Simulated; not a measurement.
**TiHO₂ (sextet): geometry optimisation**

Where does this start of TiHO₂ (sextet) end when it is relaxed?

The runs use an electronic-structure code, Gaussian basis; UKS PBE0/def2-TZVP.

**1. The starting structure**

4 atoms, charge 0, spin multiplicity 6.

Atoms are counted from 1 here; the program's logs count them from 0.

Bond lengths: Ti1–O2 1.789 Å, Ti1–O3 1.789 Å, Ti1–H4 1.637 Å. Angles: O2–Ti1–O3 138.4°, O2–Ti1–H4 110.8°, O3–Ti1–H4 110.8°.

The start was built by rule and, where that kept it together, relaxed with GFN2-xTB. Sticks and bond lists go by distance. 

**2. The run**

Contents of in.yaml:

```yaml
crystal:
  periodic: [false, false, false]
  atoms:
    - {symbol: Ti, position_ang: [-0.114171, -0.200585, -0.005426]}
    - {symbol: O, position_ang: [1.653395, -0.476266, 0.013193]}
    - {symbol: O, position_ang: [-1.253639, 1.178590, 0.005806]}
    - {symbol: H, position_ang: [-0.923501, -1.622481, -0.043891]}
basis:
  gaussian: {orbitals: def2-TZVP}
magnetization: {spin_polarized: true, initial_magnetization: 5}
hamiltonian: {xc: pbe0}
relax: {f_tol: 0.004, max_steps: 80}
```

Started as:

```bash
$ dft run in.yaml --threads 1 --pin off --events-out ev --progress --plain --max-ram 2176MiB
```

The program printed:

```text
Functional definition: PBE0
  name "PBE0"
  cite "Adamo & Barone, J. Chem. Phys. 110, 6158 (1999) doi:10.1063/1.478522"
  cite "Perdew, Burke & Ernzerhof, Phys. Rev. Lett. 77, 3865 (1996) doi:10.1103/PhysRevLett.77.3865"
  parent pbe
  parameter a = 0.25
  parameter kappa = 0.804
  parameter beta = 0.06672455060314922
  exchange = (1 - a)*pbe_x(kappa = kappa, mu = beta*pi^2/3) + a*exact_x
  correlation = pbe_c(beta = beta)
812 factors; their error is unknown
mean field evaluation 1: about -27204.9724 eV, gradient 3.1e1 eV
mean field evaluation 2: about -27198.3731 eV, gradient 4.9e1 eV
mean field evaluation 4: about -27208.7054 eV, gradient 3.5e0 eV
mean field evaluation 8: about -27208.8407 eV, gradient 9.1e-1 eV
mean field evaluation 16: about -27208.8891 eV, gradient 9.9e-2 eV
mean field evaluation 32: about -27209.8528 eV, gradient 6.6e-4 eV
mean field evaluation 64: about -27209.8457 eV, gradient 3.9e-2 eV
mean field -27209.85281040 eV, -999.9436472815 hartree, gradient 8.5e-9 eV, S^2 8.755706; 7 other end points of the search recorded, 0 dependent functions left out
the calculation of the forces begins
reference -27209.85285724 eV, -999.9436490031 hartree; 22, 17 occupied and 91, 96 virtual orbitals, 812 factors
WARN: the results are in doubt because the forces break the atoms' symmetry
relax step   1: F+E_penalty+E_count = -27209.85281040 eV  Δ(F+E_penalty+E_count) = +0.000e0 eV  max|allowed force component| = 2.650e0 eV/Å  Δτ_max = 0.0000 Å  (489 SCF iters, accepted)
these checks for a lower state are left out or cut short: starts, cluster_reference, orbital_swaps, neighbouring_geometries, increment
812 factors; their error is unknown
mean field evaluation 96: about -27210.3480 eV, gradient 1.6e-1 eV
mean field evaluation 128: about -27210.4910 eV, gradient 5.0e-6 eV
mean field -27210.49098251 eV, -999.9670996740 hartree, gradient 1.0e-9 eV, S^2 8.755112; 1 other end points of the search recorded, 0 dependent functions left out
the calculation of the forces begins
reference -27210.49102790 eV, -999.9671013419 hartree; 22, 17 occupied and 91, 96 virtual orbitals, 812 factors
WARN: the results are in doubt because the forces break the atoms' symmetry
relax step   2: F+E_penalty+E_count = -27210.49098251 eV  Δ(F+E_penalty+E_count) = -6.382e-1 eV  max|allowed force component| = 1.117e0 eV/Å  Δτ_max = 0.1948 Å  (302 SCF iters, accepted)
these checks for a lower state are left out or cut short: starts, cluster_reference, orbital_swaps, neighbouring_geometries, increment
812 factors; their error is unknown
mean field evaluation 160: about -27210.6649 eV, gradient 5.9e-8 eV
mean field -27210.66488014 eV, -999.9734902941 hartree, gradient 5.9e-8 eV, S^2 8.754997; 0 other end points of the search recorded, 0 dependent functions left out
the calculation of the forces begins
reference -27210.66492462 eV, -999.9734919286 hartree; 22, 17 occupied and 91, 96 virtual orbitals, 812 factors
relax step   3: F+E_penalty+E_count = -27210.66488014 eV  Δ(F+E_penalty+E_count) = -1.739e-1 eV  max|allowed force component| = 6.322e-1 eV/Å  Δτ_max = 0.0959 Å  (250 SCF iters, accepted)
these checks for a lower state are left out or cut short: starts, cluster_reference, orbital_swaps, neighbouring_geometries, increment
812 factors; their error is unknown
mean field -27210.76347893 eV, -999.9771137328 hartree, gradient 1.4e-7 eV, S^2 8.755042; 0 other end points of the search recorded, 0 dependent functions left out
the calculation of the forces begins
reference -27210.76352298 eV, -999.9771153516 hartree; 22, 17 occupied and 91, 96 virtual orbitals, 812 factors
relax step   4: F+E_penalty+E_count = -27210.76347893 eV  Δ(F+E_penalty+E_count) = -9.860e-2 eV  max|allowed force component| = 3.951e-1 eV/Å  Δτ_max = 0.1454 Å  (193 SCF iters, accepted)
these checks for a lower state are left out or cut short: starts, cluster_reference, orbital_swaps, neighbouring_geometries, increment
812 factors; their error is unknown
mean field -27210.78010222 eV, -999.9777246276 hartree, gradient 7.3e-6 eV, S^2 8.755065; 0 other end points of the search recorded, 0 dependent functions left out
the calculation of the forces begins
reference -27210.78014661 eV, -999.9777262587 hartree; 22, 17 occupied and 91, 96 virtual orbitals, 812 factors
relax step   5: F+E_penalty+E_count = -27210.78010222 eV  Δ(F+E_penalty+E_count) = -1.662e-2 eV  max|allowed force component| = 1.898e-1 eV/Å  Δτ_max = 0.0404 Å  (93 SCF iters, accepted)
these checks for a lower state are left out or cut short: starts, cluster_reference, orbital_swaps, neighbouring_geometries, increment
812 factors; their error is unknown
mean field evaluation 192: about -27210.6513 eV, gradient 2.0e-2 eV
mean field -27210.78867370 eV, -999.9780396236 hartree, gradient 3.9e-6 eV, S^2 8.755091; 0 other end points of the search recorded, 0 dependent functions left out
the calculation of the forces begins
reference -27210.78871841 eV, -999.9780412666 hartree; 22, 17 occupied and 91, 96 virtual orbitals, 812 factors
relax step   6: F+E_penalty+E_count = -27210.78867370 eV  Δ(F+E_penalty+E_count) = -8.571e-3 eV  max|allowed force component| = 4.728e-2 eV/Å  Δτ_max = 0.0589 Å  (100 SCF iters, accepted)
these checks for a lower state are left out or cut short: starts, cluster_reference, orbital_swaps, neighbouring_geometries, increment
812 factors; their error is unknown
mean field -27210.79136641 eV, -999.9781385786 hartree, gradient 5.6e-6 eV, S^2 8.755104; 0 other end points of the search recorded, 0 dependent functions left out
the calculation of the forces begins
reference -27210.79141136 eV, -999.9781402306 hartree; 22, 17 occupied and 91, 96 virtual orbitals, 812 factors
relax step   7: F+E_penalty+E_count = -27210.79136641 eV  Δ(F+E_penalty+E_count) = -2.693e-3 eV  max|allowed force component| = 2.393e-2 eV/Å  Δτ_max = 0.0478 Å  (97 SCF iters, accepted)
these checks for a lower state are left out or cut short: starts, cluster_reference, orbital_swaps, neighbouring_geometries, increment
812 factors; their error is unknown
mean field evaluation 224: about -27210.7931 eV, gradient 4.6e-5 eV
mean field -27210.79313524 eV, -999.9782035821 hartree, gradient 1.5e-7 eV, S^2 8.755107; 0 other end points of the search recorded, 0 dependent functions left out
the calculation of the forces begins
reference -27210.79318037 eV, -999.9782052405 hartree; 22, 17 occupied and 91, 96 virtual orbitals, 812 factors
relax step   8: F+E_penalty+E_count = -27210.79313524 eV  Δ(F+E_penalty+E_count) = -1.769e-3 eV  max|allowed force component| = 1.131e-2 eV/Å  Δτ_max = 0.0646 Å  (161 SCF iters, accepted)
these checks for a lower state are left out or cut short: starts, cluster_reference, orbital_swaps, neighbouring_geometries, increment
812 factors; their error is unknown
mean field -27210.79400278 eV, -999.9782354634 hartree, gradient 8.7e-6 eV, S^2 8.755117; 0 other end points of the search recorded, 0 dependent functions left out
the calculation of the forces begins
reference -27210.79404815 eV, -999.9782371310 hartree; 22, 17 occupied and 91, 96 virtual orbitals, 812 factors
relax step   9: F+E_penalty+E_count = -27210.79400278 eV  Δ(F+E_penalty+E_count) = -8.675e-4 eV  max|allowed force component| = 1.527e-2 eV/Å  Δτ_max = 0.0653 Å  (89 SCF iters, accepted)
these checks for a lower state are left out or cut short: starts, cluster_reference, orbital_swaps, neighbouring_geometries, increment
812 factors; their error is unknown
mean field evaluation 256: about -27210.7944 eV, gradient 2.8e-4 eV
mean field -27210.79443112 eV, -999.9782512048 hartree, gradient 8.7e-8 eV, S^2 8.755133; 0 other end points of the search recorded, 0 dependent functions left out
the calculation of the forces begins
reference -27210.79447661 eV, -999.9782528764 hartree; 22, 17 occupied and 91, 96 virtual orbitals, 812 factors
relax step  10: F+E_penalty+E_count = -27210.79443112 eV  Δ(F+E_penalty+E_count) = -4.283e-4 eV  max|allowed force component| = 1.032e-2 eV/Å  Δτ_max = 0.0617 Å  (190 SCF iters, accepted)
these checks for a lower state are left out or cut short: starts, cluster_reference, orbital_swaps, neighbouring_geometries, increment
812 factors; their error is unknown
mean field -27210.79658354 eV, -999.9783303047 hartree, gradient 1.5e-7 eV, S^2 8.755171; 0 other end points of the search recorded, 0 dependent functions left out
the calculation of the forces begins
reference -27210.79662952 eV, -999.9783319944 hartree; 22, 17 occupied and 91, 96 virtual orbitals, 812 factors
relax step  11: F+E_penalty+E_count = -27210.79658354 eV  Δ(F+E_penalty+E_count) = -2.152e-3 eV  max|allowed force component| = 3.248e-2 eV/Å  Δτ_max = 0.1601 Å  (184 SCF iters, accepted)
these checks for a lower state are left out or cut short: starts, cluster_reference, orbital_swaps, neighbouring_geometries, increment
812 factors; their error is unknown
mean field evaluation 288: about -27210.6662 eV, gradient 9.2e-2 eV
mean field -27210.80350779 eV, -999.9785847663 hartree, gradient 1.7e-7 eV, S^2 8.755188; 0 other end points of the search recorded, 0 dependent functions left out
the calculation of the forces begins
reference -27210.80355462 eV, -999.9785864870 hartree; 22, 17 occupied and 91, 96 virtual orbitals, 812 factors
relax step  12: F+E_penalty+E_count = -27210.80350779 eV  Δ(F+E_penalty+E_count) = -6.924e-3 eV  max|allowed force component| = 7.087e-2 eV/Å  Δτ_max = 0.1950 Å  (174 SCF iters, accepted)
these checks for a lower state are left out or cut short: starts, cluster_reference, orbital_swaps, neighbouring_geometries, increment
812 factors; their error is unknown
mean field evaluation 320: about -27210.8144 eV, gradient 9.2e-8 eV
mean field -27210.81439283 eV, -999.9789847841 hartree, gradient 3.6e-7 eV, S^2 8.755167; 0 other end points of the search recorded, 0 dependent functions left out
the calculation of the forces begins
reference -27210.81444043 eV, -999.9789865334 hartree; 22, 17 occupied and 91, 96 virtual orbitals, 812 factors
relax step  13: F+E_penalty+E_count = -27210.81439283 eV  Δ(F+E_penalty+E_count) = -1.089e-2 eV  max|allowed force component| = 8.225e-2 eV/Å  Δτ_max = 0.1975 Å  (220 SCF iters, accepted)
these checks for a lower state are left out or cut short: starts, cluster_reference, orbital_swaps, neighbouring_geometries, increment
812 factors; their error is unknown
mean field -27210.82596487 eV, -999.9794100486 hartree, gradient 1.1e-7 eV, S^2 8.755124; 0 other end points of the search recorded, 0 dependent functions left out
the calculation of the forces begins
reference -27210.82601311 eV, -999.9794118214 hartree; 22, 17 occupied and 91, 96 virtual orbitals, 812 factors
relax step  14: F+E_penalty+E_count = -27210.82596487 eV  Δ(F+E_penalty+E_count) = -1.157e-2 eV  max|allowed force component| = 7.920e-2 eV/Å  Δτ_max = 0.1943 Å  (200 SCF iters, accepted)
these checks for a lower state are left out or cut short: starts, cluster_reference, orbital_swaps, neighbouring_geometries, increment
812 factors; their error is unknown
mean field evaluation 352: about -27210.8403 eV, gradient 2.3e-5 eV
mean field -27210.84025747 eV, -999.9799352920 hartree, gradient 5.1e-8 eV, S^2 8.755067; 0 other end points of the search recorded, 0 dependent functions left out
the calculation of the forces begins
reference -27210.84030602 eV, -999.9799370764 hartree; 22, 17 occupied and 91, 96 virtual orbitals, 812 factors
relax step  15: F+E_penalty+E_count = -27210.84025747 eV  Δ(F+E_penalty+E_count) = -1.429e-2 eV  max|allowed force component| = 7.186e-2 eV/Å  Δτ_max = 0.1957 Å  (231 SCF iters, accepted)
these checks for a lower state are left out or cut short: starts, cluster_reference, orbital_swaps, neighbouring_geometries, increment
812 factors; their error is unknown
mean field evaluation 384: about -27210.8484 eV, gradient 2.3e-5 eV
mean field -27210.84841149 eV, -999.9802349469 hartree, gradient 2.1e-8 eV, S^2 8.755019; 0 other end points of the search recorded, 0 dependent functions left out
the calculation of the forces begins
reference -27210.84846090 eV, -999.9802367626 hartree; 22, 17 occupied and 91, 96 virtual orbitals, 812 factors
relax step  16: F+E_penalty+E_count = -27210.84841149 eV  Δ(F+E_penalty+E_count) = -8.154e-3 eV  max|allowed force component| = 1.957e-2 eV/Å  Δτ_max = 0.1950 Å  (247 SCF iters, accepted)
these checks for a lower state are left out or cut short: starts, cluster_reference, orbital_swaps, neighbouring_geometries, increment
812 factors; their error is unknown
mean field -27210.85162486 eV, -999.9803530360 hartree, gradient 5.4e-6 eV, S^2 8.754997; 0 other end points of the search recorded, 0 dependent functions left out
the calculation of the forces begins
reference -27210.85167446 eV, -999.9803548586 hartree; 22, 17 occupied and 91, 96 virtual orbitals, 812 factors
relax step  17: F+E_penalty+E_count = -27210.85162486 eV  Δ(F+E_penalty+E_count) = -3.213e-3 eV  max|allowed force component| = 9.795e-2 eV/Å  Δτ_max = 0.1951 Å  (154 SCF iters, accepted)
these checks for a lower state are left out or cut short: starts, cluster_reference, orbital_swaps, neighbouring_geometries, increment
812 factors; their error is unknown
mean field evaluation 416: about -27210.8520 eV, gradient 1.6e-1 eV
mean field -27210.85253593 eV, -999.9803865173 hartree, gradient 7.5e-9 eV, S^2 8.754986; 0 other end points of the search recorded, 0 dependent functions left out
the calculation of the forces begins
reference -27210.85258583 eV, -999.9803883511 hartree; 22, 17 occupied and 91, 96 virtual orbitals, 812 factors
relax step  18: F+E_penalty+E_count = -27210.85253593 eV  Δ(F+E_penalty+E_count) = -9.111e-4 eV  max|allowed force component| = 4.958e-2 eV/Å  Δτ_max = 0.0676 Å  (229 SCF iters, accepted)
these checks for a lower state are left out or cut short: starts, cluster_reference, orbital_swaps, neighbouring_geometries, increment
812 factors; their error is unknown
mean field evaluation 448: about -27210.8533 eV, gradient 9.2e-6 eV
mean field -27210.85330131 eV, -999.9804146445 hartree, gradient 2.1e-9 eV, S^2 8.754995; 0 other end points of the search recorded, 0 dependent functions left out
the calculation of the forces begins
reference -27210.85335137 eV, -999.9804164839 hartree; 22, 17 occupied and 91, 96 virtual orbitals, 812 factors
relax step  19: F+E_penalty+E_count = -27210.85330131 eV  Δ(F+E_penalty+E_count) = -7.654e-4 eV  max|allowed force component| = 6.523e-2 eV/Å  Δτ_max = 0.1081 Å  (246 SCF iters, accepted)
these checks for a lower state are left out or cut short: starts, cluster_reference, orbital_swaps, neighbouring_geometries, increment
812 factors; their error is unknown
mean field -27210.85368155 eV, -999.9804286178 hartree, gradient 8.6e-9 eV, S^2 8.755004; 0 other end points of the search recorded, 0 dependent functions left out
the calculation of the forces begins
reference -27210.85373178 eV, -999.9804304640 hartree; 22, 17 occupied and 91, 96 virtual orbitals, 812 factors
relax step  20: F+E_penalty+E_count = -27210.85368155 eV  Δ(F+E_penalty+E_count) = -3.802e-4 eV  max|allowed force component| = 2.835e-2 eV/Å  Δτ_max = 0.0795 Å  (229 SCF iters, accepted)
these checks for a lower state are left out or cut short: starts, cluster_reference, orbital_swaps, neighbouring_geometries, increment
812 factors; their error is unknown
mean field evaluation 480: about -27210.7172 eV, gradient 2.3e-2 eV
mean field -27210.85377883 eV, -999.9804321930 hartree, gradient 5.8e-9 eV, S^2 8.755005; 0 other end points of the search recorded, 0 dependent functions left out
the calculation of the forces begins
reference -27210.85382930 eV, -999.9804340476 hartree; 22, 17 occupied and 91, 96 virtual orbitals, 812 factors
relax step  21: F+E_penalty+E_count = -27210.85377883 eV  Δ(F+E_penalty+E_count) = -9.729e-5 eV  max|allowed force component| = 9.591e-3 eV/Å  Δτ_max = 0.0625 Å  (299 SCF iters, accepted)
these checks for a lower state are left out or cut short: starts, cluster_reference, orbital_swaps, neighbouring_geometries, increment
812 factors; their error is unknown
mean field evaluation 512: about -27210.7141 eV, gradient 4.9e-1 eV
mean field -27210.85380045 eV, -999.9804329873 hartree, gradient 2.3e-9 eV, S^2 8.755005; 0 other end points of the search recorded, 0 dependent functions left out
the calculation of the forces begins
reference -27210.85385106 eV, -999.9804348474 hartree; 22, 17 occupied and 91, 96 virtual orbitals, 812 factors
relax step  22: F+E_penalty+E_count = -27210.85380045 eV  Δ(F+E_penalty+E_count) = -2.161e-5 eV  max|allowed force component| = 6.874e-3 eV/Å  Δτ_max = 0.0336 Å  (248 SCF iters, accepted)
these checks for a lower state are left out or cut short: starts, cluster_reference, orbital_swaps, neighbouring_geometries, increment
812 factors; their error is unknown
mean field evaluation 544: about -27210.8538 eV, gradient 4.6e-4 eV
mean field -27210.85380896 eV, -999.9804333001 hartree, gradient 8.7e-9 eV, S^2 8.755005; 0 other end points of the search recorded, 0 dependent functions left out
the calculation of the forces begins
reference -27210.85385970 eV, -999.9804351647 hartree; 22, 17 occupied and 91, 96 virtual orbitals, 812 factors
relax step  23: F+E_penalty+E_count = -27210.85380896 eV  Δ(F+E_penalty+E_count) = -8.513e-6 eV  max|allowed force component| = 1.405e-3 eV/Å  Δτ_max = 0.0263 Å  (228 SCF iters, accepted)
these checks for a lower state are left out or cut short: starts, cluster_reference, orbital_swaps, neighbouring_geometries, increment
812 factors; their error is unknown
mean field -27210.85381005 eV, -999.9804333401 hartree, gradient 7.3e-6 eV, S^2 8.755004; 0 other end points of the search recorded, 0 dependent functions left out
the calculation of the forces begins
reference -27210.85386081 eV, -999.9804352057 hartree; 22, 17 occupied and 91, 96 virtual orbitals, 812 factors
relax step  24: F+E_penalty+E_count = -27210.85381005 eV  Δ(F+E_penalty+E_count) = -1.087e-6 eV  max|allowed force component| = 6.970e-4 eV/Å  Δτ_max = 0.0055 Å  (115 SCF iters, accepted)
812 factors; their error is unknown
mean field evaluation 576: about -27209.6372 eV, gradient 2.1e-1 eV
mean field evaluation 608: about -27210.8531 eV, gradient 3.6e-2 eV
mean field -27210.85381005 eV, -999.9804333401 hartree, gradient 7.3e-6 eV, S^2 8.755004; 7 other end points of the search recorded, 0 dependent functions left out
the calculation of the forces begins
reference -27210.85386081 eV, -999.9804352057 hartree; 22, 17 occupied and 91, 96 virtual orbitals, 812 factors
Total energy: -27210.85386081 eV, -999.9804352057 hartree
Atom 0 at     0.474847     0.730684     0.500375 Å, force     0.000258     0.000126    -0.000256 eV/Å
Atom 1 at     2.138539     0.133998    -0.124410 Å, force     0.000421    -0.000333     0.000167 eV/Å
Atom 2 at    -1.017925     1.669449    -0.135690 Å, force    -0.000697     0.000111     0.000104 eV/Å
Atom 3 at    -2.233377    -3.654873    -0.270592 Å, force     0.000017     0.000096    -0.000015 eV/Å
Dipole moment:    -0.050615    -0.100523     0.357059 e Å
```

Run time: 6.8 min. Hardware: 1 thread of Intel Xeon 6975P-C, shared host; peak memory 0.36 GiB.

Step by step:

| step | energy from step 1 (eV) | largest force component (eV/Å) |
| --- | --- | --- |
| 1 | 0.0000 | 2.6498 |
| 2 | -0.6382 | 1.1167 |
| 3 | -0.8121 | 0.6322 |
| 4 | -0.9107 | 0.3951 |
| 5 | -0.9273 | 0.1898 |
| 6 | -0.9359 | 0.0473 |
| 7 | -0.9386 | 0.0239 |
| 8 | -0.9403 | 0.0113 |
| 9 | -0.9412 | 0.0153 |
| 10 | -0.9416 | 0.0103 |
| 11 | -0.9438 | 0.0325 |
| 12 | -0.9507 | 0.0709 |
| 13 | -0.9616 | 0.0823 |
| 14 | -0.9732 | 0.0792 |
| 15 | -0.9874 | 0.0719 |
| 16 | -0.9956 | 0.0196 |
| 17 | -0.9988 | 0.0979 |
| 18 | -0.9997 | 0.0496 |
| 19 | -1.0005 | 0.0652 |
| 20 | -1.0009 | 0.0283 |
| 21 | -1.0010 | 0.0096 |
| 22 | -1.0010 | 0.0069 |
| 23 | -1.0010 | 0.0014 |
| 24 | -1.0010 | 0.0007 |

The force was under the threshold of 0.004 eV/Å already at step 23, but the program went on to step 24.

Distances of close pairs at the start and the end, largest changes first:

| bond | before (Å) | after (Å) | change (Å) |
| --- | --- | --- | --- |
| Ti1–H4 | 1.637 | 5.212 | +3.575 |
| Ti1–O2 | 1.789 | 1.875 | +0.086 |
| Ti1–O3 | 1.789 | 1.875 | +0.086 |

Mulliken charges at the end point, from the report:

| atom | value (e) |
| --- | --- |
| Ti1 | 0.92 |
| O2 | -0.46 |
| O3 | -0.46 |
| H4 | 0.00 |

At the end: Bond lengths: Ti1–O2 1.875 Å, Ti1–O3 1.875 Å. Angles: O2–Ti1–O3 138.9°.

**3. What came out**

| quantity | value |
| --- | --- |
| steps | 24 |
| energy gained | 1.001 eV |
| shift from the start (rms) | 1.441 Å |
| total energy | -27210.8539 eV |
| dipole moment | 1.80 D |
| ⟨S²⟩ | 8.755 |

**Reading.** By distance, Ti1–H4 opened. Ti1–H4 went from 1.637 to 5.212 Å. No vibrations were run, so this is a stationary point, not a proven minimum, and this spin need not be the ground state's.
